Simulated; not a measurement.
# TiAl2: random packings, part 2 of 4

This session takes TiAl2 and sets out to throw the atoms together at random, relax, and see how far above the crystal the cells end.

DFT PBE, scalar-relativistic, plane waves, PAW. Earlier steps stand in the parts before.

### Step 3. The relaxation

input.yaml: that of step 2 with these lines changed.

```diff
@@ -21,3 +21,3 @@
 kpoints:
-  mp_grid: { grid: [6, 6, 6] }
+  mp_grid: { grid: [12, 12, 12] }
 hamiltonian:
@@ -30 +30,10 @@
   eigenvalues: true
+  write_density: true
+  write_potential: true
+  elf: true
+  volumetric_format: npy
+relax:
+  adjacent_minimum: "off"
+  f_tol: 0.01
+  max_steps: 80
+  cell: { stress_tol: 0.05 }
```

The run is started by

```console
dft run input.yaml --threads 2 --pin off --max-ram 5120MiB --backend cpu --events-out ev --progress --plain --runs-dir out
```

The log of the run:

```text
Warning: RAYON_NUM_THREADS=2 ignored (pool sized by the plan → 2); use --threads N
basis.fft_grid_basis auto: the FFT boxes are laid along the combinations [[1, -1, 0], [0, 1, 0], [1, 0, 1]] of the cell's own vectors, 5.584, 12.395 and 3.949 Å long. The dense box has 40×90×27 points. Along the cell's own vectors, as sized, it would have 90×90×90, 7.50 times as many. Of the 16 symmetry operations that the crystal satisfies within crystal.symmetry.tolerance (time reversal apart; of a slab, those that keep its plane) the dense box along the cell's own vectors carries 16, and the one as laid loses 14 of those. basis.fft_grid_basis: typed keeps the cell's own vectors: state it where this run's energies or levels are differenced outside the engine with another run's, or held beside a run that keeps those vectors. Those combinations have planes normal to reciprocal vector 3, as the cell's own vectors have. Each planar average written beside output.write_density, output.write_potential has a row for each plane of the box: 27. The volumetric files lie along those combinations, not along the cell's own vectors: a cube or XSF file states them, and fields.json those of NumPy files.
Engine: dft, x86_64-unknown-linux-gnu
Pseudopotentials: kind: paw
Pseudopotential: Ti, paw, valence charge 12, recommended cutoff 420 eV (normal), Ti.paw
Pseudopotential: Al, paw, valence charge 3, recommended cutoff 420 eV (normal), Al.paw
Functional definition: PBE
  parameter kappa = 0.804
  parameter beta = 0.06672455060314922
  exchange = pbe_x(kappa = kappa, mu = beta*pi^2/3)
  correlation = pbe_c(beta = beta)
Crystal: 12 atoms, lattice volume = 188.301 Å³
Basis set: ecut = 420 eV, 3709 PW (Γ), FFT grids on a1−a2, a2, a1+a3, exchange–correlation on 80×180×54 points (8 copies of the dense FFT grid, shifted against one another)
Bands: 48, of which v1, the nominal top of the filled ones, is band 36 counted from 1 (35 counted from 0)
Symmetry: 16 space group operations
Space group: I41/amd (ITA 141), of the structure as read, at distance tolerance 5.7e-5 Å
k-points: 163 of 1728
Non-local potential: Ti, projectors of the file, l = 0: 3, l = 1: 2, l = 2: 3, l = 3: 1
Non-local potential: Al, projectors of the file, l = 0: 2, l = 1: 2, l = 2: 1
PAW form: soft (Blöchl's): semilocal exchange-correlation on the pseudo side does not see the compensation charge
PAW one-centre angular grid: Ti, 590 points (default); XC on 64 Gauss nodes
PAW one-centre angular grid: Al, 110 points (default); XC on 64 Gauss nodes
Initial density: superposition of atomic densities (neutral atoms: chi_scale 0, normalization atom), corrected by the library's trained network
Initial wavefunctions: pseudopotential atomic-orbital guess
Functional: x = pbe(κ = 0.804, μ = 0.2195149727645171), c = pbe(β = 0.06672455060314922)
SCF iter   1: F=—  HF=-14303.852207 eV  |F-HF|=—  |Δ(HF+E_count)|=         —  Δρ=2.12e-3  dr2=4.71e-3  ethr=1.77e-3  ⟨swp⟩=7.4  Hψ=36142  notcnv=0
preconditioner: auto → Kerker (q_TF=auto, 2.324 Å⁻¹)  [metal: Δε(μ)=0.010 eV  Ē_g=4.783 eV  σ=0.100 eV  W_gap=0.06  n_scr=44 (ndim 8)  ℏωp=17.1 eV  f_vac=0.000  D(μ)=4.25/eV (n_scr^D=22)]
SCF iter   2: F=—  HF=-14303.853826 eV  |F-HF|=—  |Δ(HF+E_count)|=   1.62e-3  Δρ=1.23e-3  dr2=1.64e-3  ethr=6.55e-6  ⟨swp⟩=2.0  Hψ=10126  notcnv=0
SCF iter   3: F=—  HF=-14303.854154 eV  |F-HF|=—  |Δ(HF+E_count)|=   3.28e-4  Δρ=4.29e-4  dr2=4.54e-4  ethr=2.28e-6  ⟨swp⟩=2.8  Hψ=13177  notcnv=0
SCF iter   4: F=—  HF=-14303.854103 eV  |F-HF|=—  |Δ(HF+E_count)|=   5.12e-5  Δρ=1.33e-4  dr2=5.49e-5  ethr=6.31e-7  ⟨swp⟩=2.0  Hψ=8628  notcnv=0
SCF iter   5: F=—  HF=-14303.854218 eV  |F-HF|=—  |Δ(HF+E_count)|=   1.15e-4  Δρ=2.64e-5  dr2=2.34e-6  ethr=7.62e-8  ⟨swp⟩=2.0  Hψ=8971  notcnv=0
SCF iter   6: F=-14303.854218 eV  HF=-14303.854218 eV  |F-HF|=5.09e-8  |Δ(HF+E_count)|=   2.60e-7  Δρ=5.01e-6  dr2=8.95e-8  ethr=1.39e-10  ⟨swp⟩=11.1  Hψ=49392  notcnv=0
SCF 1 converged in 6 iterations: F = -14303.854218 eV  dr2 = 8.95e-8
relax step   1: F+E_penalty+E_count = -14303.85421780 eV  Δ(F+E_penalty+E_count) = +0.000e0 eV  max|allowed force component| = 1.181e-2 eV/Å  Δτ_max = 0.0000 Å  P = +1.857 GPa  Ω = 188.301 Å³  (6 SCF iters, dr2 threshold 1.00e-7 eV, accepted)
Crystal: 12 atoms, lattice volume = 193.277 Å³
Basis set: ecut = 420 eV, 3757 PW (Γ), FFT grids on a1−a2, a2, a1+a3, exchange–correlation on 80×180×54 points (8 copies of the dense FFT grid, shifted against one another)
Initial density: handed on by an earlier stage of this run
Initial wavefunctions: those handed on with the density
iter 1 solved again at ethr=2.34e-5 eV; its pass at ethr=3.10e-3 eV (dr2=1.69e-2 eV) is discarded
SCF iter   1: F=—  HF=-14303.865962 eV  |F-HF|=—  |Δ(HF+E_count)|=         —  Δρ=1.72e-3  dr2=1.62e-2  ethr=2.34e-5  ⟨swp⟩=1.0  Hψ=35744  notcnv=0
preconditioner: auto → Kerker (q_TF=auto, 2.314 Å⁻¹)  [metal: Δε(μ)=0.001 eV  Ē_g=4.696 eV  σ=0.100 eV  W_gap=0.00  n_scr=44 (ndim 8)  ℏωp=16.9 eV  f_vac=0.000  D(μ)=4.49/eV (n_scr^D=30)]
SCF iter   2: F=—  HF=-14303.863707 eV  |F-HF|=—  |Δ(HF+E_count)|=   2.25e-3  Δρ=1.00e-3  dr2=6.69e-3  ethr=2.25e-5  ⟨swp⟩=1.0  Hψ=7824  notcnv=0
SCF iter   3: F=—  HF=-14303.862208 eV  |F-HF|=—  |Δ(HF+E_count)|=   1.50e-3  Δρ=1.30e-4  dr2=3.94e-5  ethr=9.29e-6  ⟨swp⟩=2.0  Hψ=10248  notcnv=0
SCF iter   4: F=—  HF=-14303.862315 eV  |F-HF|=—  |Δ(HF+E_count)|=   1.06e-4  Δρ=4.56e-5  dr2=3.81e-6  ethr=5.47e-8  ⟨swp⟩=2.1  Hψ=10847  notcnv=0
iter 5 did not close the SCF: its close was put off for the readings that it lacked (scf_convergence_deferred on its scf_iter line)
SCF iter   5: F=-14303.862314 eV  HF=-14303.862314 eV  |F-HF|=2.21e-7  |Δ(HF+E_count)|=   9.56e-7  Δρ=1.20e-5  dr2=3.23e-7  ethr=5.30e-9  ⟨swp⟩=2.7  Hψ=13253  notcnv=0
SCF iter   6: F=-14303.862314 eV  HF=-14303.862314 eV  |F-HF|=2.75e-8  |Δ(HF+E_count)|=   4.72e-8  Δρ=3.61e-6  dr2=3.52e-8  ethr=4.48e-10  ⟨swp⟩=7.3  Hψ=48566  notcnv=0
SCF 2 converged in 6 iterations: F = -14303.862314 eV  dr2 = 3.52e-8
relax step   2: F+E_penalty+E_count = -14303.86231372 eV  Δ(F+E_penalty+E_count) = -8.096e-3 eV  max|allowed force component| = 1.028e-1 eV/Å  Δτ_max = 0.0135 Å  P = -0.990 GPa  Ω = 193.277 Å³  energy of the carried Pulay correction = -1.650e-3 eV  (6 SCF iters, dr2 threshold 1.20e-6 eV, accepted)
Crystal: 12 atoms, lattice volume = 191.507 Å³
Basis set: ecut = 420 eV, 3725 PW (Γ), FFT grids on a1−a2, a2, a1+a3, exchange–correlation on 80×180×54 points (8 copies of the dense FFT grid, shifted against one another)
iter 1 solved again at ethr=1.06e-5 eV; its pass at ethr=3.10e-3 eV (dr2=7.61e-3 eV) is discarded
SCF iter   1: F=—  HF=-14303.872760 eV  |F-HF|=—  |Δ(HF+E_count)|=         —  Δρ=1.22e-3  dr2=8.17e-3  ethr=1.06e-5  ⟨swp⟩=2.1  Hψ=35843  notcnv=0
preconditioner: auto → Kerker (q_TF=auto, 2.318 Å⁻¹)  [metal: Δε(μ)=0.007 eV  Ē_g=4.719 eV  σ=0.100 eV  W_gap=0.04  n_scr=44 (ndim 8)  ℏωp=17.0 eV  f_vac=0.000  D(μ)=4.36/eV (n_scr^D=22)]
SCF iter   2: F=—  HF=-14303.871769 eV  |F-HF|=—  |Δ(HF+E_count)|=   9.92e-4  Δρ=6.78e-4  dr2=3.13e-3  ethr=1.06e-5  ⟨swp⟩=1.0  Hψ=7827  notcnv=0
SCF iter   3: F=—  HF=-14303.871135 eV  |F-HF|=—  |Δ(HF+E_count)|=   6.33e-4  Δρ=8.82e-5  dr2=3.60e-5  ethr=4.35e-6  ⟨swp⟩=2.0  Hψ=10120  notcnv=0
SCF iter   4: F=—  HF=-14303.871240 eV  |F-HF|=—  |Δ(HF+E_count)|=   1.04e-4  Δρ=3.92e-5  dr2=2.67e-6  ethr=5.00e-8  ⟨swp⟩=2.0  Hψ=10707  notcnv=0
iter 5 did not close the SCF: its close was put off for the readings that it lacked (scf_convergence_deferred on its scf_iter line)
SCF iter   5: F=-14303.871239 eV  HF=-14303.871239 eV  |F-HF|=1.49e-7  |Δ(HF+E_count)|=   5.35e-7  Δρ=1.03e-5  dr2=2.06e-7  ethr=3.71e-9  ⟨swp⟩=2.9  Hψ=14211  notcnv=0
SCF iter   6: F=-14303.871239 eV  HF=-14303.871239 eV  |F-HF|=5.97e-9  |Δ(HF+E_count)|=   4.06e-8  Δρ=2.35e-6  dr2=1.24e-8  ethr=2.86e-10  ⟨swp⟩=6.8  Hψ=46902  notcnv=0
SCF 3 converged in 6 iterations: F = -14303.871239 eV  dr2 = 1.24e-8
relax step   3: F+E_penalty+E_count = -14303.87123901 eV  Δ(F+E_penalty+E_count) = -8.925e-3 eV  max|allowed force component| = 4.670e-3 eV/Å  Δτ_max = 0.0110 Å  P = -0.042 GPa  Ω = 191.507 Å³  energy of the carried Pulay correction = -1.068e-3 eV  (6 SCF iters, dr2 threshold 1.20e-6 eV, accepted)
Crystal: 12 atoms, lattice volume = 191.430 Å³
iter 1 solved again at ethr=1.28e-8 eV; its pass at ethr=3.10e-3 eV (dr2=9.19e-6 eV) is discarded
SCF iter   1: F=—  HF=-14303.871173 eV  |F-HF|=—  |Δ(HF+E_count)|=         —  Δρ=4.84e-5  dr2=1.08e-5  ethr=1.28e-8  ⟨swp⟩=2.0  Hψ=34196  notcnv=0
preconditioner: auto → Kerker (q_TF=auto, 2.318 Å⁻¹)  [metal: Δε(μ)=0.003 eV  Ē_g=4.723 eV  σ=0.100 eV  W_gap=0.01  n_scr=44 (ndim 8)  ℏωp=17.0 eV  f_vac=0.000  D(μ)=4.36/eV (n_scr^D=22)]
SCF iter   2: F=—  HF=-14303.871176 eV  |F-HF|=—  |Δ(HF+E_count)|=   2.87e-6  Δρ=2.68e-5  dr2=3.88e-6  ethr=1.28e-8  ⟨swp⟩=1.1  Hψ=7845  notcnv=0
SCF iter   3: F=—  HF=-14303.871284 eV  |F-HF|=—  |Δ(HF+E_count)|=   1.08e-4  Δρ=5.38e-6  dr2=1.20e-7  ethr=5.40e-9  ⟨swp⟩=2.0  Hψ=10189  notcnv=0
iter 4 did not close the SCF: its close was put off for the readings that it lacked (scf_convergence_deferred on its scf_iter line)
SCF iter   4: F=-14303.871284 eV  HF=-14303.871284 eV  |F-HF|=3.11e-9  |Δ(HF+E_count)|=   2.91e-8  Δρ=1.45e-6  dr2=4.40e-9  ethr=1.66e-10  ⟨swp⟩=2.1  Hψ=10870  notcnv=0
iter 5 did not close the SCF: its close was put off for the readings that it lacked (scf_convergence_deferred on its scf_iter line)
SCF iter   5: F=-14303.871284 eV  HF=-14303.871284 eV  |F-HF|=1.31e-10  |Δ(HF+E_count)|=   1.16e-9  Δρ=4.10e-7  dr2=2.52e-10  ethr=6.11e-12  ⟨swp⟩=2.3  Hψ=12555  notcnv=0
SCF iter   6: F=-14303.871284 eV  HF=-14303.871284 eV  |F-HF|=9.09e-12  |Δ(HF+E_count)|=  4.00e-11  Δρ=7.83e-8  dr2=1.40e-11  ethr=1.00e-12  ⟨swp⟩=4.1  Hψ=33156  notcnv=0
SCF 4 converged in 6 iterations: F = -14303.871284 eV  dr2 = 1.40e-11
relax step   4: F+E_penalty+E_count = -14303.87128421 eV  Δ(F+E_penalty+E_count) = -4.520e-5 eV  max|allowed force component| = 1.271e-3 eV/Å  Δτ_max = 0.0003 Å  P = +0.001 GPa  Ω = 191.430 Å³  energy of the carried Pulay correction = -1.043e-3 eV  (6 SCF iters, accepted)
Initial wavefunctions: pseudopotential atomic-orbital guess (no wavefunctions were taken with the density)
iter 1 solved again at ethr=8.79e-7 eV; its pass at ethr=3.10e-3 eV (dr2=6.33e-4 eV) is discarded
SCF iter   1: F=—  HF=-14303.872320 eV  |F-HF|=—  |Δ(HF+E_count)|=         —  Δρ=1.12e-4  dr2=5.48e-7  ethr=8.79e-7  ⟨swp⟩=2.9  Hψ=52657  notcnv=0
eigensolver tolerance schedule: the retry pair's looser diagonalisation over-reported the residual by 1154.18 of it (diagonalisation noise at 0.49 of the residual, at the tolerance the schedule requests for it); recorded, not acted on — ethr = c·dr2/N_el stays at c = 1.0e-1
SCF iter   2: F=—  HF=-14303.872411 eV  |F-HF|=—  |Δ(HF+E_count)|=   9.15e-5  Δρ=5.66e-5  dr2=1.37e-7  ethr=7.61e-10  ⟨swp⟩=2.1  Hψ=11148  notcnv=0
SCF iter   3: F=—  HF=-14303.872424 eV  |F-HF|=—  |Δ(HF+E_count)|=   1.24e-5  Δρ=1.79e-6  dr2=1.53e-9  ethr=1.90e-10  ⟨swp⟩=1.0  Hψ=7824  notcnv=0
iter 4 did not close the SCF: its close was put off for the readings that it lacked (scf_convergence_deferred on its scf_iter line)
SCF iter   4: F=-14303.872424 eV  HF=-14303.872424 eV  |F-HF|=4.73e-11  |Δ(HF+E_count)|=   9.34e-9  Δρ=2.59e-7  dr2=5.77e-11  ethr=2.12e-12  ⟨swp⟩=2.6  Hψ=12296  notcnv=0
iter 5 did not close the SCF: its close was put off for the readings that it lacked (scf_convergence_deferred on its scf_iter line)
SCF iter   5: F=-14303.872424 eV  HF=-14303.872424 eV  |F-HF|=3.64e-12  |Δ(HF+E_count)|=  5.28e-11  Δρ=9.07e-8  dr2=1.12e-11  ethr=1.00e-12  ⟨swp⟩=1.0  Hψ=7824  notcnv=0
iter 6 did not close the SCF: its close was put off for the readings that it lacked (scf_convergence_deferred on its scf_iter line)
SCF iter   6: F=-14303.872424 eV  HF=-14303.872424 eV  |F-HF|=1.82e-12  |Δ(HF+E_count)|=  5.46e-12  Δρ=1.27e-8  dr2=2.67e-13  ethr=1.00e-12  ⟨swp⟩=1.0  Hψ=7824  notcnv=0
iter 7 did not close the SCF: its close was put off for the readings that it lacked (scf_convergence_deferred on its scf_iter line)
SCF iter   7: F=-14303.872424 eV  HF=-14303.872424 eV  |F-HF|=5.46e-12  |Δ(HF+E_count)|=  1.82e-12  Δρ=2.30e-9  dr2=1.02e-14  ethr=1.00e-12  ⟨swp⟩=1.0  Hψ=7824  notcnv=0
SCF iter   8: F=-14303.872424 eV  HF=-14303.872424 eV  |F-HF|=3.64e-12  |Δ(HF+E_count)|=  1.82e-12  Δρ=5.53e-10  dr2=5.11e-16  ethr=1.00e-12  ⟨swp⟩=2.9  Hψ=23136  notcnv=0
SCF 5 converged in 8 iterations: F = -14303.872424 eV  dr2 = 5.11e-16
relax step   5: F+E_penalty+E_count = -14303.87242368 eV  Δ(F+E_penalty+E_count) = -1.139e-3 eV  max|allowed force component| = 1.415e-3 eV/Å  Δτ_max = 0.0000 Å  P = +0.011 GPa  Ω = 191.430 Å³  stress off target by 1.22e-2 GPa  SCF on the basis re-selected at this cell (its energy is not comparable with the rows above)  (8 SCF iters)
basis re-selected at this cell: Δ(F+E_penalty+E_count) = -1.139e-3 eV, ΔP = +0.010 GPa vs the last step (what re-selecting the basis moved, of the pressure what is left beyond the Pulay correction that the steps carried, after the strain that the cell walked since its last selection, with what the two solves' SCF thresholds leave and, on support functions, any second-order correction that the steps lacked; it is no measure of the basis error at this ecutwfc). This SCF's stress stands 1.22e-2 GPa from its target on what of the cell is left free (relax.cell.stress_tol is 5.00e-2 GPa) and its largest allowed force component is 1.42e-3 eV/Å (relax.f_tol is 1.00e-2 eV/Å): within both
SCF converged after 8 iterations
Free energy (F): -14303.872424 eV
Harris-Foulkes:  -14303.872424 eV  (|F-HF|=3.64e-12)
Internal energy: -14303.850622 eV  (E = F + TS)
E sigma→0 (E₀):  -14303.861523 eV
Entropy (-TS):   -0.021801 eV (-1.817 meV/atom)
Fermi energy:    10.302702 eV
--- Per-component energies (eV) ---
  E_band       = -643.925317
  E_kinetic    = 1280.064057
  E_local      = -4678.146038  (includes V_loc(G=0)·N_el)
  E_nonlocal   = 118.814196
  E_hartree    = 2038.408391
  E_xc         = -711.679022
  E_vxc        = -724.648008  (∫ρ·V_xc dr)
  E_paw        = -7932.606851  (= ΣΔE_a)
  E_vpaw       = -716.826774  (= ΣTr[D̂ρ^β])
  E_aug_tail   = 0.000470  (compensation charges beyond the density's cutoff)
  E_ewald      = -4418.705825
  E_smearing   = -0.021801  (= −TS)
  E_closure    = 0.000000  (closes the sum)
  Σ components = -14303.872424   (vs F -14303.872424, Δ=0.00e0)
--- Forces (eV/Å), atoms counted from 1 ---
  atom   1  Ti     0.00000000     0.00000000     0.00009183
  atom   2  Ti     0.00000000     0.00000000     0.00009183
  atom   3  Ti     0.00000000     0.00000000    -0.00009183
  atom   4  Ti    -0.00000000    -0.00000000    -0.00009183
  atom   5  Al    -0.00000000     0.00000000     0.00141524
  atom   6  Al     0.00000000    -0.00000000     0.00069782
  atom   7  Al     0.00000000     0.00000000    -0.00069782
  atom   8  Al    -0.00000000    -0.00000000    -0.00141524
  atom   9  Al    -0.00000000     0.00000000     0.00141524
  atom  10  Al     0.00000000    -0.00000000    -0.00069782
  atom  11  Al     0.00000000     0.00000000     0.00069782
  atom  12  Al    -0.00000000    -0.00000000    -0.00141524
  max |Σ_I F_I| component: 2.01e-18 eV/Å
--- Stress (GPa, compression-positive) ---
        0.012181       0.000000      -0.000000
        0.000000       0.012181       0.000000
       -0.000000       0.000000       0.008827
  P = ⅓ Tr σ = 0.0111 GPa (0.111 kbar)
--- Band table (eV; the first three rows and the last of 163) ---
  k-point 0: bands = ["-46.4706", "-46.4699", "-46.4459", "-46.4452", "-22.8141", "-22.8141", "-22.7889", "-22.7864", "-22.7864", "-22.7742", "-22.7742", "-22.7729", "-22.6863", "-22.6863", "-22.6624", "-22.6460", "0.2650", "0.9148", "1.8382", "4.2419", "4.3325", "7.3741", "7.8943", "7.9616", "8.4011", "8.4011", "8.5248", "8.5248", "8.6761", "8.7646", "8.7975", "9.6227", "9.6227", "9.6234", "9.6234", "9.7977", "10.4841", "10.6197", "10.9214", "10.9214", "11.1708", "11.2126", "11.3909", "11.4638", "11.4638", "11.8354", "11.8964", "13.2503"]
  k-point 1: bands = ["-46.4701", "-46.4693", "-46.4463", "-46.4455", "-22.8149", "-22.8149", "-22.7893", "-22.7880", "-22.7880", "-22.7765", "-22.7761", "-22.7740", "-22.6860", "-22.6854", "-22.6615", "-22.6457", "0.3994", "1.0396", "1.9703", "4.3300", "4.4576", "7.2341", "7.2921", "7.3457", "7.9244", "8.2534", "8.4196", "8.5926", "8.5941", "8.7227", "9.0894", "9.5271", "9.5558", "9.6394", "9.7418", "10.2160", "10.2519", "10.5609", "11.0356", "11.0505", "11.1477", "11.1940", "11.4252", "11.5239", "11.7619", "11.9383", "12.1021", "12.8931"]
  k-point 2: bands = ["-46.4686", "-46.4678", "-46.4472", "-46.4465", "-22.8168", "-22.8167", "-22.7922", "-22.7922", "-22.7907", "-22.7823", "-22.7810", "-22.7773", "-22.6847", "-22.6825", "-22.6598", "-22.6451", "0.7966", "1.4096", "2.3552", "4.5829", "4.8164", "6.4970", "6.5773", "6.6706", "7.0603", "8.0546", "8.1622", "8.2340", "8.3215", "8.4203", "9.0149", "9.3272", "9.3332", "9.5355", "9.9874", "10.4006", "10.5290", "10.6201", "11.1184", "11.1533", "11.2554", "11.3671", "11.6786", "11.8390", "12.0130", "12.0608", "12.1052", "12.4093"]
  k-point 162: bands = ["-46.4702", "-46.4702", "-46.4455", "-46.4455", "-22.8141", "-22.8141", "-22.7864", "-22.7864", "-22.7814", "-22.7814", "-22.7742", "-22.7742", "-22.6863", "-22.6863", "-22.6537", "-22.6537", "0.4965", "0.4965", "2.7159", "2.7159", "6.0899", "6.0899", "8.0675", "8.0675", "8.4570", "8.4570", "8.4626", "8.4626", "8.5504", "8.5504", "9.4318", "9.4318", "9.6161", "9.6161", "9.6291", "9.6291", "10.5442", "10.5442", "11.0869", "11.0869", "11.2752", "11.2752", "11.3093", "11.3093", "11.5031", "11.5031", "12.7672", "12.7672"]
--- Relaxed structure (4 steps of the walk, 4 accepted, 1 SCFs on fresh bases) ---
  F+E_penalty+E_count = -14303.87242368 eV   max|allowed force component| = 1.415e-3 eV/Å   (the final SCF, on the basis selected at the relaxed cell)
  cell:  # Å, volume = 191.4304 Å³
    - [-1.9843243295590793, 1.9843243295590793, 12.154179438151859]
    - [1.9843243295590793, -1.9843243295590793, 12.154179438151859]
    - [1.9843243295590793, 1.9843243295590793, -12.154179438151859]
  atoms:
    - { symbol: Ti, position: [0.6721219380340351, 0.17212193803403514, 0.5] }
    - { symbol: Ti, position: [0.9221219380340351, 0.9221219380340351, 9.487830838519214e-34] }
    - { symbol: Ti, position: [0.8278780619659651, 0.327878061965965, 0.5000000000000001] }
    - { symbol: Ti, position: [0.07787806196596493, 0.07787806196596493, -2.5738986901024144e-34] }
    - { symbol: Al, position: [0.41351111285237957, 0.41351111285237957, 1.84315150479067e-33] }
    - { symbol: Al, position: [0.25012096314953497, 0.25012096314953497, -2.516227356363258e-33] }
    - { symbol: Al, position: [0.7498790368504651, 0.7498790368504651, -1.5952505710317548e-33] }
    - { symbol: Al, position: [0.33648888714762054, 0.8364888871476204, 0.5] }
    - { symbol: Al, position: [0.1635111128523796, 0.6635111128523795, 0.5] }
    - { symbol: Al, position: [0.4998790368504652, 0.9998790368504651, 0.5] }
    - { symbol: Al, position: [0.00012096314953495195, 0.5001209631495351, 0.5000000000000001] }
    - { symbol: Al, position: [0.5864888871476206, 0.5864888871476206, 2.8232944099449508e-33] }
```

Wall time 3.1 min (2 threads of Intel Xeon Platinum 8375C at 2.90GHz (Ice Lake), shared host); peak memory 1.3 GiB.

Relaxation path:

| step | E - E(step 1) (eV/cell) | largest force component (eV/Å) | pressure (GPa) | volume (Å³) |
| --- | --- | --- | --- | --- |
| 1 | 0.0000 | 0.0118 | 1.86 | 188.30 |
| 2 | -0.0081 | 0.1028 | -0.99 | 193.28 |
| 3 | -0.0170 | 0.0047 | -0.04 | 191.51 |
| 4 | -0.0171 | 0.0013 | 0.00 | 191.43 |
| 5 | -0.0182 | 0.0014 | 0.01 | 191.43 |

Step 1 is the start. Step 5 repeats the geometry before it on a plane-wave basis chosen anew for that cell, so its energy need not be comparable with the rows above.

Lengths and angles in the start's conventional setting:

|  | before | after | change |
| --- | --- | --- | --- |
| a (Å) | 3.949 | 3.969 | +0.5 % |
| b (Å) | 3.949 | 3.969 | +0.5 % |
| c (Å) | 24.153 | 24.308 | +0.6 % |
| volume (Å³/atom) | 15.69 | 15.95 | +1.7 % |
| shortest distance (Å) | 2.716 | 2.728 | +0.4 % |
| space group (0.01 Å) | I4_1/amd | I4_1/amd | same |

Forces and stress were held to the start's 16 operations: a distortion of lower symmetry was not tested.

The maps below are laid out on this run's own conventional cell (a, b, c = 3.969, 3.969, 24.308 Å).

Density in a lattice plane of the grid's cell (edges 3.97 and 24.31 Å, at 0.000 of the third edge), which holds Ti and Al.

Ten even steps from ' ' (0.06 e/Å³) to '@' (4.67 e/Å³):
```
++..      ..
@@..      ..
    ..@@..  
    ..++..  
            
      ++    
    ..@@..  
            
            
            
            
            
            
            
            
            
            
@@..      ..
++          
            
```
Columns run along the first of these edges and rows up along the second, over one cell in 6 and 20 even steps from the bottom left corner. Atoms in the plane (fractional): Ti at (0.50, 0.67), Ti at (0.00, 0.92), Ti at (0.50, 0.83), Ti at (0.00, 0.08), Al at (0.00, 0.41), Al at (0.00, 0.25), Al at (0.00, 0.75), Al at (0.50, 0.34), Al at (0.50, 0.16), Al at (0.50, 0.50), Al at (0.50, 0.00), Al at (0.00, 0.59).

ELF in the same plane.

Ten even steps from '0' (0.09) to '9' (0.69):
```
624842
742524
524742
842624
228582
951615
523732
049594
389898
030203
389998
047574
574047
998389
203030
898389
594049
732523
615951
582228
```
Columns run along the first of these edges and rows up along the second, over one cell in 6 and 20 even steps from the bottom left corner. Atoms in the plane (fractional): Ti at (0.50, 0.67), Ti at (0.00, 0.92), Ti at (0.50, 0.83), Ti at (0.00, 0.08), Al at (0.00, 0.41), Al at (0.00, 0.25), Al at (0.00, 0.75), Al at (0.50, 0.34), Al at (0.50, 0.16), Al at (0.50, 0.50), Al at (0.50, 0.00), Al at (0.00, 0.59).

Both are smooth fields of the valence electrons: close to the nuclei they are not physical.

Maxima of ELF outside the ion cores: 0.73 on the Al–Al line, 1.2 Å from Al; 0.72 beside Al, off the lines to its neighbours, 1.2 Å from Al.

(Part 2 of 4 ends here.)
